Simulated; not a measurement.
# C8H12O2: one molecule under many settings, part 2 of 2

Gaussian basis; the settings change from run to run. The steps go on from the part before.

**6. B3LYP5/cc-pVTZ**

in.yaml reads:

```yaml
crystal:
  periodic: [false, false, false]
  atoms:
    - {symbol: C, position_ang: [0.801052, -2.040184, -0.831645]}
    - {symbol: C, position_ang: [-0.203594, -1.090153, -0.198214]}
    - {symbol: C, position_ang: [-1.515108, -1.783691, 0.136375]}
    - {symbol: C, position_ang: [-0.369504, 0.241546, -0.948964]}
    - {symbol: O, position_ang: [-0.791111, 0.517111, -2.031446]}
    - {symbol: C, position_ang: [0.203829, 1.090127, 0.198109]}
    - {symbol: C, position_ang: [-0.801344, 2.039676, 0.831487]}
    - {symbol: C, position_ang: [1.515113, 1.784227, -0.136099]}
    - {symbol: C, position_ang: [0.370021, -0.241603, 0.948742]}
    - {symbol: O, position_ang: [0.792040, -0.517206, 2.031054]}
    - {symbol: H, position_ang: [0.389780, -2.451541, -1.756026]}
    - {symbol: H, position_ang: [1.017495, -2.861721, -0.145303]}
    - {symbol: H, position_ang: [1.742751, -1.542017, -1.071777]}
    - {symbol: H, position_ang: [-1.961051, -2.191400, -0.773431]}
    - {symbol: H, position_ang: [-2.236397, -1.101347, 0.591093]}
    - {symbol: H, position_ang: [-1.333333, -2.601277, 0.837340]}
    - {symbol: H, position_ang: [-0.390321, 2.451327, 1.755846]}
    - {symbol: H, position_ang: [-1.742791, 1.541042, 1.071629]}
    - {symbol: H, position_ang: [-1.018196, 2.861038, 0.145063]}
    - {symbol: H, position_ang: [1.333155, 2.602083, -0.836698]}
    - {symbol: H, position_ang: [1.960859, 2.191652, 0.773932]}
    - {symbol: H, position_ang: [2.236642, 1.102302, -0.591069]}
basis:
  gaussian: {orbitals: cc-pVTZ}
hamiltonian: {xc: {name: B3LYP5}}
output: {forces: true}
```

Launch:

```sh
dft run in.yaml --threads 5 --pin off --events-out ev --progress --plain --max-ram 66560MiB --backend cuda --devices 0, --max-vram 37GiB
```

The program printed, shortened:

```text
Functional definition: B3LYP5
  name "B3LYP5"
  cite "Stephens, Devlin, Chabalowski & Frisch, J. Phys. Chem. 98, 11623 (1994) doi:10.1021/j100096a001"
  cite "Becke, Phys. Rev. A 38, 3098 (1988) doi:10.1103/PhysRevA.38.3098"
  cite "Lee, Yang & Parr, Phys. Rev. B 37, 785 (1988) doi:10.1103/PhysRevB.37.785"
  cite "Vosko, Wilk & Nusair, Can. J. Phys. 58, 1200 (1980) doi:10.1139/p80-159"
[...]
2366 factors; their error is unknown
[...]
mean field -12582.26693628 eV, -462.3897813415 hartree, gradient 3.4e-5 eV, S^2 0.000000; 0 other end points of the search recorded, 0 dependent functions left out
[...]
reference -12582.26725645 eV, -462.3897931074 hartree; 38, 38 occupied and 430, 430 virtual orbitals, 2366 factors
Total energy: -12582.26725645 eV, -462.3897931074 hartree
Atom 0 at     0.801052    -2.040184    -0.831645 Å, force     0.169203    -0.193264    -0.115154 eV/Å
[...]
Atom 12 at     1.742751    -1.542017    -1.071777 Å, force    -0.030217    -0.045656     0.000166 eV/Å
Atom 13 at    -1.961051    -2.191400    -0.773431 Å, force    -0.004484     0.005937     0.047281 eV/Å
Atom 14 at    -2.236397    -1.101347     0.591093 Å, force     0.012256    -0.050332    -0.017586 eV/Å
Atom 15 at    -1.333333    -2.601277     0.837340 Å, force    -0.032727     0.024326    -0.025134 eV/Å
Atom 16 at    -0.390321     2.451327     1.755846 Å, force    -0.037470    -0.001290    -0.029760 eV/Å
Atom 17 at    -1.742791     1.541042     1.071629 Å, force     0.030183     0.045673    -0.000169 eV/Å
Atom 18 at    -1.018196     2.861038     0.145063 Å, force    -0.009238    -0.019639     0.042719 eV/Å
Atom 19 at     1.333155     2.602083    -0.836698 Å, force     0.032691    -0.024355     0.025023 eV/Å
Atom 20 at     1.960859     2.191652     0.773932 Å, force     0.004524    -0.005867    -0.047339 eV/Å
Atom 21 at     2.236642     1.102302    -0.591069 Å, force    -0.012277     0.050313     0.017614 eV/Å
Dipole moment:    -0.000236     0.000022     0.000100 e Å
```

Run time: 11 s. Hardware: 1 × H100 (card shared with other runs) with 5 threads of AMD EPYC 7R13, shared host.

Largest force 0.415 eV/Å, dipole 0.00 D.

**7. PBE0/def2-mTZVPP**

Options: unrestricted orbitals, high accuracy.

in.yaml: that of step 6 with these lines changed.

```diff
@@ -26,4 +26,5 @@
 basis:
-  gaussian: {orbitals: cc-pVTZ}
-hamiltonian: {xc: {name: B3LYP5}}
-output: {forces: true}
+  gaussian: {orbitals: def2-mTZVPP}
+magnetization: {spin_polarized: true, initial_magnetization: 0}
+hamiltonian: {xc: {name: PBE0}}
+accuracy: high
```

Launch:

```sh
dft run in.yaml --threads 5 --pin off --events-out ev --progress --plain --max-ram 66560MiB --backend cpu
```

The program printed:

```text
Functional definition: PBE0
  name "PBE0"
  cite "Adamo & Barone, J. Chem. Phys. 110, 6158 (1999) doi:10.1063/1.478522"
  cite "Perdew, Burke & Ernzerhof, Phys. Rev. Lett. 77, 3865 (1996) doi:10.1103/PhysRevLett.77.3865"
  parent pbe
  parameter a = 0.25
  parameter kappa = 0.804
  parameter beta = 0.06672455060314922
  exchange = (1 - a)*pbe_x(kappa = kappa, mu = beta*pi^2/3) + a*exact_x
  correlation = pbe_c(beta = beta)
5848 factors; integrals over basis functions are off by at most 2.9e-8 eV
mean field evaluation 1: about -12561.1139 eV, gradient 5.7e1 eV
mean field evaluation 2: about -12558.0537 eV, gradient 6.4e1 eV
mean field evaluation 4: about -12574.7458 eV, gradient 4.8e0 eV
mean field evaluation 8: about -12574.8882 eV, gradient 3.0e-2 eV
mean field evaluation 16: about -12574.8883 eV, gradient 1.1e-5 eV
mean field -12574.88825171 eV, -462.1186196849 hartree, gradient 2.7e-8 eV, S^2 0.000000; 0 other end points of the search recorded, 0 dependent functions left out
reference -12574.88825511 eV, -462.1186198098 hartree; 38, 38 occupied and 222, 222 virtual orbitals, 5848 factors
Total energy: -12574.88825511 eV, -462.1186198098 hartree
```

Run time: 29 s. Hardware: 5 threads of AMD EPYC 7R13, shared host; peak memory 3.2 GiB.

⟨S²⟩ 0.000.

**8. B3LYP5/ANO-RCC-VTZP**

in.yaml: that of step 7 with these lines changed.

```diff
@@ -26,5 +26,3 @@
 basis:
-  gaussian: {orbitals: def2-mTZVPP}
-magnetization: {spin_polarized: true, initial_magnetization: 0}
-hamiltonian: {xc: {name: PBE0}}
-accuracy: high
+  gaussian: {orbitals: ANO-RCC-VTZP}
+hamiltonian: {xc: {name: B3LYP5}}
```

Launch:

```sh
dft run in.yaml --threads 5 --pin off --events-out ev --progress --plain --max-ram 66560MiB --backend cuda --devices 0, --max-vram 37GiB
```

The program printed, shortened:

```text
Functional definition: B3LYP5
  name "B3LYP5"
  cite "Stephens, Devlin, Chabalowski & Frisch, J. Phys. Chem. 98, 11623 (1994) doi:10.1021/j100096a001"
  cite "Becke, Phys. Rev. A 38, 3098 (1988) doi:10.1103/PhysRevA.38.3098"
  cite "Lee, Yang & Parr, Phys. Rev. B 37, 785 (1988) doi:10.1103/PhysRevB.37.785"
  cite "Vosko, Wilk & Nusair, Can. J. Phys. 58, 1200 (1980) doi:10.1139/p80-159"
[...]
2804 factors; their error is unknown
[...]
mean field -12589.38048873 eV, -462.6511995722 hartree, gradient 3.2e-5 eV, S^2 0.000000; 0 other end points of the search recorded, 0 dependent functions left out
reference -12589.38088603 eV, -462.6512141727 hartree; 38, 38 occupied and 430, 430 virtual orbitals, 2804 factors
Total energy: -12589.38088603 eV, -462.6512141727 hartree
Relativity: scalar
```

Wall time 9.5 s (1 × H100 (card shared with other runs) with 5 threads of AMD EPYC 7R13, shared host); peak host memory 1.4 GiB.

**9. BLYP/def2-mTZVP**

This run has atoms shaken by 0.15 Å, D4 dispersion.

in.yaml reads:

```yaml
crystal:
  periodic: [false, false, false]
  atoms:
    - {symbol: C, position_ang: [0.879887, -1.882229, -0.916295]}
    - {symbol: C, position_ang: [-0.126215, -0.852124, -0.419600]}
    - {symbol: C, position_ang: [-1.913383, -1.671911, 0.120910]}
    - {symbol: C, position_ang: [-0.237359, 0.052517, -0.884722]}
    - {symbol: O, position_ang: [-0.626965, 0.796787, -2.173671]}
    - {symbol: C, position_ang: [0.547634, 1.089699, 0.124647]}
    - {symbol: C, position_ang: [-0.748719, 1.710448, 0.725346]}
    - {symbol: C, position_ang: [1.659892, 1.725679, -0.026084]}
    - {symbol: C, position_ang: [0.167931, -0.133525, 0.867159]}
    - {symbol: O, position_ang: [0.629592, -0.548896, 2.105110]}
    - {symbol: H, position_ang: [0.240029, -2.355777, -1.815631]}
    - {symbol: H, position_ang: [0.897741, -2.959696, -0.115852]}
    - {symbol: H, position_ang: [1.675124, -1.501235, -1.024211]}
    - {symbol: H, position_ang: [-1.919689, -2.447935, -0.795652]}
    - {symbol: H, position_ang: [-2.142723, -1.373274, 0.458606]}
    - {symbol: H, position_ang: [-1.357044, -2.605771, 0.925727]}
    - {symbol: H, position_ang: [-0.478925, 2.501556, 1.899891]}
    - {symbol: H, position_ang: [-1.882887, 1.663125, 0.878194]}
    - {symbol: H, position_ang: [-0.917186, 2.788311, 0.153912]}
    - {symbol: H, position_ang: [1.653643, 2.644852, -0.936746]}
    - {symbol: H, position_ang: [2.062345, 2.158900, 0.632160]}
    - {symbol: H, position_ang: [2.449398, 0.913609, -0.891481]}
basis:
  gaussian: {orbitals: def2-mTZVP}
hamiltonian: {xc: {name: BLYP}, dispersion: d4}
```

Launch:

```sh
dft run in.yaml --threads 5 --pin off --events-out ev --progress --plain --max-ram 66560MiB --backend cpu
```

The program printed:

```text
Functional definition: BLYP
  name "BLYP"
  cite "Becke, Phys. Rev. A 38, 3098 (1988) doi:10.1103/PhysRevA.38.3098"
  cite "Lee, Yang & Parr, Phys. Rev. B 37, 785 (1988) doi:10.1103/PhysRevB.37.785"
  parameter beta = 0.0042
  parameter a = 0.04918
  parameter b = 0.132
  parameter c = 0.2533
  parameter d = 0.349
  exchange = b88_x(beta = beta)
  correlation = lyp_c(a = a, b = b, c = c, d = d)
2304 factors; their error is unknown
mean field evaluation 1: about -12475.2169 eV, gradient 1.6e2 eV
mean field evaluation 2: about -12168.3499 eV, gradient 3.1e2 eV
mean field evaluation 4: about -12493.3216 eV, gradient 1.3e2 eV
mean field evaluation 8: about -12536.9661 eV, gradient 1.6e1 eV
mean field evaluation 16: about -12537.5731 eV, gradient 4.8e-1 eV
mean field evaluation 32: about -12535.8357 eV, gradient 7.9e0 eV
mean field -12537.57363982 eV, -460.7473329907 hartree, gradient 5.6e-5 eV, S^2 0.000000; 1 other end points of the search recorded, 0 dependent functions left out
reference -12537.57413131 eV, -460.7473510527 hartree; 38, 38 occupied and 198, 198 virtual orbitals, 2304 factors
Total energy: -12538.92539296 eV, -460.7970090026 hartree
```

It took 5 s on 5 threads of AMD EPYC 7R13, shared host.

**10. PBEsol/pcseg-2**

Set apart from the defaults: charge +1, multiplicity 2, density fitting with def2-universal-jkfit.

in.yaml reads:

```yaml
crystal:
  periodic: [false, false, false]
  atoms:
    - {symbol: C, position_ang: [0.801052, -2.040184, -0.831645]}
    - {symbol: C, position_ang: [-0.203594, -1.090153, -0.198214]}
    - {symbol: C, position_ang: [-1.515108, -1.783691, 0.136375]}
    - {symbol: C, position_ang: [-0.369504, 0.241546, -0.948964]}
    - {symbol: O, position_ang: [-0.791111, 0.517111, -2.031446]}
    - {symbol: C, position_ang: [0.203829, 1.090127, 0.198109]}
    - {symbol: C, position_ang: [-0.801344, 2.039676, 0.831487]}
    - {symbol: C, position_ang: [1.515113, 1.784227, -0.136099]}
    - {symbol: C, position_ang: [0.370021, -0.241603, 0.948742]}
    - {symbol: O, position_ang: [0.792040, -0.517206, 2.031054]}
    - {symbol: H, position_ang: [0.389780, -2.451541, -1.756026]}
    - {symbol: H, position_ang: [1.017495, -2.861721, -0.145303]}
    - {symbol: H, position_ang: [1.742751, -1.542017, -1.071777]}
    - {symbol: H, position_ang: [-1.961051, -2.191400, -0.773431]}
    - {symbol: H, position_ang: [-2.236397, -1.101347, 0.591093]}
    - {symbol: H, position_ang: [-1.333333, -2.601277, 0.837340]}
    - {symbol: H, position_ang: [-0.390321, 2.451327, 1.755846]}
    - {symbol: H, position_ang: [-1.742791, 1.541042, 1.071629]}
    - {symbol: H, position_ang: [-1.018196, 2.861038, 0.145063]}
    - {symbol: H, position_ang: [1.333155, 2.602083, -0.836698]}
    - {symbol: H, position_ang: [1.960859, 2.191652, 0.773932]}
    - {symbol: H, position_ang: [2.236642, 1.102302, -0.591069]}
basis:
  gaussian: {orbitals: pcseg-2, fitting: {mean_field: def2-universal-jkfit}}
total_charge: 1
magnetization: {spin_polarized: true, initial_magnetization: 1}
hamiltonian: {xc: {name: PBEsol}}
output: {forces: true}
```

Launch:

```sh
dft run in.yaml --threads 5 --pin off --events-out ev --progress --plain --max-ram 66560MiB --backend cuda --devices 0, --max-vram 37GiB
```

The program printed, shortened:

```text
Functional definition: PBEsol
  name "PBEsol"
  cite "Perdew et al., Phys. Rev. Lett. 100, 136406 (2008) doi:10.1103/PhysRevLett.100.136406"
  cite "Perdew, Burke & Ernzerhof, Phys. Rev. Lett. 77, 3865 (1996) doi:10.1103/PhysRevLett.77.3865"
  parent pbesol
[...]
970 factors; integrals over basis functions are off by at most 1.0e0 eV
[...]
mean field -12516.10733511 eV, -459.9584608432 hartree, gradient 7.3e-5 eV, S^2 0.752295; 1 other end points of the search recorded, 0 dependent functions left out
[...]
reference -12516.10739455 eV, -459.9584630274 hartree; 38, 37 occupied and 430, 431 virtual orbitals, 970 factors
Total energy: -12516.10739455 eV, -459.9584630274 hartree
Atom 0 at     0.801052    -2.040184    -0.831645 Å, force     0.083152     0.333287     0.052469 eV/Å
Atom 1 at    -0.203594    -1.090153    -0.198214 Å, force    -0.294925    -1.577008    -0.286506 eV/Å
[...]
Atom 12 at     1.742751    -1.542017    -1.071777 Å, force     0.277207     0.111589    -0.079608 eV/Å
Atom 13 at    -1.961051    -2.191400    -0.773431 Å, force    -0.057310    -0.164063    -0.265428 eV/Å
Atom 14 at    -2.236397    -1.101347     0.591093 Å, force    -0.225077     0.167268     0.130295 eV/Å
Atom 15 at    -1.333333    -2.601277     0.837340 Å, force     0.100242    -0.266997     0.138974 eV/Å
Atom 16 at    -0.390321     2.451327     1.755846 Å, force     0.178227     0.150649     0.214918 eV/Å
Atom 17 at    -1.742791     1.541042     1.071629 Å, force    -0.277221    -0.111726     0.079579 eV/Å
Atom 18 at    -1.018196     2.861038     0.145063 Å, force     0.020511     0.253601    -0.189525 eV/Å
Atom 19 at     1.333155     2.602083    -0.836698 Å, force    -0.100337     0.267032    -0.138894 eV/Å
Atom 20 at     1.960859     2.191652     0.773932 Å, force     0.057313     0.164023     0.265432 eV/Å
Atom 21 at     2.236642     1.102302    -0.591069 Å, force     0.225115    -0.167139    -0.130279 eV/Å
Dipole moment:    -0.000206     0.000021     0.000084 e Å
```

Run time: 11 s. Hardware: 1 × H100 (card shared with other runs) with 5 threads of AMD EPYC 7R13, shared host.

Largest force 1.630 eV/Å, ⟨S²⟩ 0.752.

**11. The runs in one table**

| level | charge | multiplicity | geometry | functions | energy (eV) | time |
| --- | --- | --- | --- | --- | --- | --- |
| r2SCAN50/ANO-RCC-VTZP | 0 | 1 | relaxed | 468 | -12586.802 | 13 s |
| LC-wPBE/cc-pVTZ-DK | 0 | 1 | relaxed | 468 | -12587.977 | 11 s |
| B97M-V/def2-mTZVP | 0 | 1 | relaxed | 236 | -12588.132 | 59 s |
| PBE0/STO-3G | 1 | 2 | scaled | 62 | -12401.446 | 3 s |
| B3LYP5/cc-pVTZ | 0 | 1 | relaxed | 468 | -12582.267 | 11 s |
| PBE0/def2-mTZVPP | 0 | 1 | relaxed | 260 | -12574.888 | 29 s |
| B3LYP5/ANO-RCC-VTZP | 0 | 1 | relaxed | 468 | -12589.381 | 9.5 s |
| BLYP/def2-mTZVP | 0 | 1 | shaken | 236 | -12538.925 | 5 s |
| PBEsol/pcseg-2 | 1 | 2 | relaxed | 468 | -12516.107 | 11 s |

**12. Results**

This closing draws on all 2 parts.

| quantity | value |
| --- | --- |
| runs | 9 |
| quickest | PBE0/STO-3G, 3 s |
| slowest | B97M-V/def2-mTZVP, 59 s |
| spread of total energies, same state and geometry | 14.5 eV |
| dipole, same state and geometry | 0.00 to 0.00 D |

What this shows: Run time spans a factor of 20, from PBE0/STO-3G to B97M-V/def2-mTZVP. The jobs differ in tasks and options as well as level. The totals spread over 14 eV; they can't be compared across methods or bases. At the PBE0-D4/def2-TZVP geometry and in the same state, runs without warnings or point charges leave forces up to 0.51 eV/Å (B97M-V/def2-mTZVP).
